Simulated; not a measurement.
# C₂H₆ClInN radical: a spread of methods and bases, part 2 of 2

Gaussian basis; the settings change from run to run.

## Step 7: B97/def2-SVPD

Set apart from the defaults: charge +1, multiplicity 1, the search for lower states set to off.

The input, in.yaml:

```yaml
crystal:
  periodic: [false, false, false]
  atoms:
    - {symbol: C, position_ang: [0.075315, 1.328653, 0.424895]}
    - {symbol: N, position_ang: [-0.077482, 0.099283, 0.187765]}
    - {symbol: C, position_ang: [-1.398520, -0.485058, 0.195847]}
    - {symbol: In, position_ang: [1.781224, -1.329532, -0.251925]}
    - {symbol: Cl, position_ang: [3.289621, 0.548472, -0.364050]}
    - {symbol: H, position_ang: [-0.776026, 1.978762, 0.644305]}
    - {symbol: H, position_ang: [1.080770, 1.744785, 0.403781]}
    - {symbol: H, position_ang: [-1.435157, -1.278180, 0.946189]}
    - {symbol: H, position_ang: [-2.177372, 0.253125, 0.409644]}
    - {symbol: H, position_ang: [-1.587818, -0.945259, -0.776438]}
    - {symbol: H, position_ang: [1.225444, -1.915062, -1.820014]}
basis:
  gaussian: {orbitals: def2-SVPD}
total_charge: 1
hamiltonian: {xc: {name: B97}}
scf: {lower_state_search: off}
```

Command:

```sh
$ dft run in.yaml --threads 2 --pin off --events-out ev --progress --plain --max-ram 32768MiB --backend cpu
```

Output, cut to the lines that bear on the results:

```text
Functional definition: B97
  name "B97"
  cite "Becke, J. Chem. Phys. 107, 8554 (1997) doi:10.1063/1.475007"
[...]
      + integral(e_c_pw_opposite_spin*poly(b97_u_opposite, cos0, cos1, cos2))
[...]
1557 factors; their error is unknown
[...]
mean field -21342.99745629 eV, -784.3406897155 hartree, gradient 4.0e-6 eV, S^2 0.000000; 0 other end points of the search recorded, 0 dependent functions left out
reference -21342.99749116 eV, -784.3406909967 hartree; 31, 31 occupied and 136, 136 virtual orbitals, 1557 factors
Total energy: -21342.99749116 eV, -784.3406909967 hartree
Checks for a lower state left out: stability, starts, cluster_reference, orbital_swaps, neighbouring_geometries, increment
```

Run time: 4 s. Hardware: 2 threads of AMD EPYC 7R13, shared host.

## Step 8: revPBE/def2-SVPD

Set apart from the defaults: charge -1, multiplicity 1.

Edit in.yaml of step 7 so:

```diff
@@ -16,4 +16,4 @@
   gaussian: {orbitals: def2-SVPD}
-total_charge: 1
-hamiltonian: {xc: {name: B97}}
-scf: {lower_state_search: off}
+total_charge: -1
+hamiltonian: {xc: {name: revPBE}}
+output: {forces: true}
```

The command is unchanged.

Output, cut to the lines that bear on the results:

```text
Functional definition: revPBE
  name "revPBE"
  cite "Zhang & Yang, Phys. Rev. Lett. 80, 890 (1998) doi:10.1103/PhysRevLett.80.890"
  cite "Perdew, Burke & Ernzerhof, Phys. Rev. Lett. 77, 3865 (1996) doi:10.1103/PhysRevLett.77.3865"
[...]
1526 factors; their error is unknown
[...]
mean field -21351.29282290 eV, -784.6455388155 hartree, gradient 3.3e-6 eV, S^2 0.000000; 1 other end points of the search recorded, 0 dependent functions left out
[...]
reference -21351.29289993 eV, -784.6455416464 hartree; 32, 32 occupied and 135, 135 virtual orbitals, 1526 factors
Total energy: -21351.29289993 eV, -784.6455416464 hartree
Atom 0 at     0.075315     1.328653     0.424895 Å, force     0.160830     2.041786     0.441072 eV/Å
Atom 1 at    -0.077482     0.099283     0.187765 Å, force    -0.066332    -2.067571    -0.992622 eV/Å
Atom 2 at    -1.398520    -0.485058     0.195847 Å, force     0.232478    -0.048363     0.043977 eV/Å
Atom 3 at     1.781224    -1.329532    -0.251925 Å, force    -0.355223    -2.142055     1.744680 eV/Å
Atom 4 at     3.289621     0.548472    -0.364050 Å, force     1.153996     1.558783    -0.388300 eV/Å
Atom 5 at    -0.776026     1.978762     0.644305 Å, force    -0.469423     0.431344     0.330914 eV/Å
Atom 6 at     1.080770     1.744785     0.403781 Å, force     0.428870     0.270322    -0.093609 eV/Å
Atom 7 at    -1.435157    -1.278180     0.946189 Å, force    -0.074584    -0.369294     0.323986 eV/Å
Atom 8 at    -2.177372     0.253125     0.409644 Å, force    -0.495468     0.421892     0.146697 eV/Å
Atom 9 at    -1.587818    -0.945259    -0.776438 Å, force    -0.155402    -0.241940    -0.467268 eV/Å
Atom 10 at     1.225444    -1.915062    -1.820014 Å, force    -0.359741     0.145095    -1.089528 eV/Å
Dipole moment:    -1.129001     0.388560     0.132464 e Å
```

Run time: 4 s. Hardware: 2 threads of AMD EPYC 7R13, shared host.

Largest force 2.785 eV/Å.

## Step 9: B3LYP/def2-mTZVPP

Edit in.yaml of step 8 so:

```diff
@@ -15,5 +15,5 @@
 basis:
-  gaussian: {orbitals: def2-SVPD}
-total_charge: -1
-hamiltonian: {xc: {name: revPBE}}
+  gaussian: {orbitals: def2-mTZVPP}
+magnetization: {spin_polarized: true, initial_magnetization: 1}
+hamiltonian: {xc: {name: B3LYP}}
 output: {forces: true}
```

Same command.

Output, cut to the lines that bear on the results:

```text
Functional definition: B3LYP
  name "B3LYP"
  cite "Stephens, Devlin, Chabalowski & Frisch, J. Phys. Chem. 98, 11623 (1994) doi:10.1021/j100096a001"
  cite "Becke, Phys. Rev. A 38, 3098 (1988) doi:10.1103/PhysRevA.38.3098"
  cite "Lee, Yang & Parr, Phys. Rev. B 37, 785 (1988) doi:10.1103/PhysRevB.37.785"
  cite "Vosko, Wilk & Nusair, Can. J. Phys. 58, 1200 (1980) doi:10.1139/p80-159"
[...]
1530 factors; integrals over basis functions are off by at most 1.5e-3 eV
[...]
mean field -21362.60693311 eV, -785.0613246969 hartree, gradient 8.1e-5 eV, S^2 0.753588; 0 other end points of the search recorded, 0 dependent functions left out
[...]
reference -21362.60723934 eV, -785.0613359503 hartree; 32, 31 occupied and 123, 124 virtual orbitals, 1530 factors
Total energy: -21362.60723934 eV, -785.0613359503 hartree
Atom 0 at     0.075315     1.328653     0.424895 Å, force     0.051133     0.336591     0.071772 eV/Å
Atom 1 at    -0.077482     0.099283     0.187765 Å, force     0.098716    -0.005079    -0.018344 eV/Å
Atom 2 at    -1.398520    -0.485058     0.195847 Å, force    -0.329042    -0.175263    -0.000679 eV/Å
Atom 3 at     1.781224    -1.329532    -0.251925 Å, force    -0.068676    -0.466490     0.096123 eV/Å
Atom 4 at     3.289621     0.548472    -0.364050 Å, force     0.352365     0.350895    -0.038640 eV/Å
Atom 5 at    -0.776026     1.978762     0.644305 Å, force     0.029416     0.006787    -0.000527 eV/Å
Atom 6 at     1.080770     1.744785     0.403781 Å, force    -0.050774     0.014594     0.007483 eV/Å
Atom 7 at    -1.435157    -1.278180     0.946189 Å, force    -0.015434    -0.005092     0.007132 eV/Å
Atom 8 at    -2.177372     0.253125     0.409644 Å, force    -0.015946    -0.011323    -0.000690 eV/Å
Atom 9 at    -1.587818    -0.945259    -0.776438 Å, force    -0.021297    -0.001738    -0.004973 eV/Å
Atom 10 at     1.225444    -1.915062    -1.820014 Å, force    -0.030462    -0.043882    -0.118659 eV/Å
Dipole moment:    -1.221633     0.116470     0.315014 e Å
```

Run time: 7 s. Hardware: 2 threads of AMD EPYC 7R13, shared host.

Largest force 0.499 eV/Å, dipole 6.09 D, ⟨S²⟩ 0.754.

## Step 10: B2PLYP/x2c-TZVPPall

This run has charge -1, multiplicity 1, high accuracy.

Edit in.yaml of step 9 so:

```diff
@@ -15,5 +15,6 @@
 basis:
-  gaussian: {orbitals: def2-mTZVPP}
-magnetization: {spin_polarized: true, initial_magnetization: 1}
-hamiltonian: {xc: {name: B3LYP}}
+  gaussian: {orbitals: x2c-TZVPPall}
+total_charge: -1
+hamiltonian: {xc: {name: B2PLYP}}
+accuracy: high
 output: {forces: true}
```

Command:

```sh
$ dft run in.yaml --threads 2 --pin off --events-out ev --progress --plain --max-ram 32768MiB --backend cuda --devices 0, --max-vram 18GiB
```

Output, cut to the lines that bear on the results:

```text
Functional definition: B2PLYP
  name "B2PLYP"
  cite "Grimme, J. Chem. Phys. 124, 034108 (2006) doi:10.1063/1.2148954"
  cite "Becke, Phys. Rev. A 38, 3098 (1988) doi:10.1103/PhysRevA.38.3098"
  cite "Lee, Yang & Parr, Phys. Rev. B 37, 785 (1988) doi:10.1103/PhysRevB.37.785"
[...]
4993 factors; integrals over basis functions are off by at most 2.3e-8 eV
[...]
mean field -176226.66131885 eV, -6476.2103527466 hartree, gradient 7.4e-8 eV, S^2 0.000000; 0 other end points of the search recorded, 0 dependent functions left out
26 core orbitals not correlated: weight in the atoms' cores, before any rotation towards them, 1.000 or more for the frozen orbitals, at most 0.000 for the correlated occupied ones
reference -176226.66134780 eV, -6476.2103538104 hartree; 20, 20 occupied and 233, 233 virtual orbitals, 4993 factors
second order -35.32818333 eV of doubles, -0.00000000 eV of singles
[...]
Atom 1 at    -0.077482     0.099283     0.187765 Å, force    -0.029367    -0.475329    -0.744075 eV/Å
Atom 2 at    -1.398520    -0.485058     0.195847 Å, force    -0.163805    -0.149756     0.063066 eV/Å
Atom 3 at     1.781224    -1.329532    -0.251925 Å, force    -0.123807    -2.106279     1.833336 eV/Å
Atom 4 at     3.289621     0.548472    -0.364050 Å, force     0.775254     1.330514    -0.435091 eV/Å
Atom 5 at    -0.776026     1.978762     0.644305 Å, force    -0.004128     0.022976     0.176081 eV/Å
Atom 6 at     1.080770     1.744785     0.403781 Å, force    -0.119686    -0.053056    -0.084227 eV/Å
Atom 7 at    -1.435157    -1.278180     0.946189 Å, force     0.039096     0.103195    -0.100936 eV/Å
Atom 8 at    -2.177372     0.253125     0.409644 Å, force    -0.037678     0.034847     0.022722 eV/Å
Atom 9 at    -1.587818    -0.945259    -0.776438 Å, force     0.042596     0.056739     0.093479 eV/Å
Atom 10 at     1.225444    -1.915062    -1.820014 Å, force    -0.341532     0.329780    -1.048741 eV/Å
Dipole moment:    -1.234260     0.564070     0.198599 e Å
```

Run time: 22 s. Hardware: 1 × H100 (card shared with other runs) with 2 threads of AMD EPYC 7R13, shared host; peak host memory 3 GiB.

Largest force 2.795 eV/Å.

## Step 11: All runs side by side

| level | charge | multiplicity | geometry | functions | energy (eV) | time |
| --- | --- | --- | --- | --- | --- | --- |
| RPA/x2c-TZVPPall | 0 | 4 | shaken, point charge | 279 | -176182.915 | 11 s |
| r2SCAN0/def2-mTZVP | 0 | 2 | relaxed | 133 | -21357.417 | 29 s |
| revPBE/x2c-TZVPPall | 0 | 2 | relaxed | 279 | -176251.240 | 6 s |
| SPW92/def2-SVP | 0 | 2 | relaxed | 116 | -21269.794 | 1.4 s |
| B97M-V/def2-TZVPD | 0 | 2 | shaken | 267 | -21389.256 | 42 s |
| B97/def2-SVPD | 1 | 1 | relaxed | 167 | -21342.997 | 4 s |
| revPBE/def2-SVPD | -1 | 1 | relaxed | 167 | -21351.293 | 4 s |
| B3LYP/def2-mTZVPP | 0 | 2 | relaxed | 155 | -21362.607 | 7 s |
| B2PLYP/x2c-TZVPPall | -1 | 1 | relaxed | 279 | -176236.200 | 22 s |

## Step 12: Outcome

The summary covers parts 1 to 2.

| quantity | value |
| --- | --- |
| runs | 9 |
| quickest | SPW92/def2-SVP, 1.4 s |
| slowest | B97M-V/def2-TZVPD, 42 s |
| spread of total energies, same state and geometry | 154981.4 eV |
| dipole, same state and geometry | 5.67 to 6.09 D |

What this shows: Run time spans a factor of 31, from SPW92/def2-SVP to B97M-V/def2-TZVPD. The jobs differ in tasks and options as well as level. Total energies at one charge and spin differ by 154981 eV between levels, so only differences within one level mean anything. Some of these runs are scalar-relativistic and others not, which shifts the totals of all-electron atoms past neon by several eV an atom and more; core potentials, where a basis has them, take the core out of the total altogether. At the PBE0-D4/def2-TZVP geometry and in the same state, the sound runs without point charges leave forces up to 1.06 eV/Å (SPW92/def2-SVP), against 15.4 eV/Å where the atoms were moved.
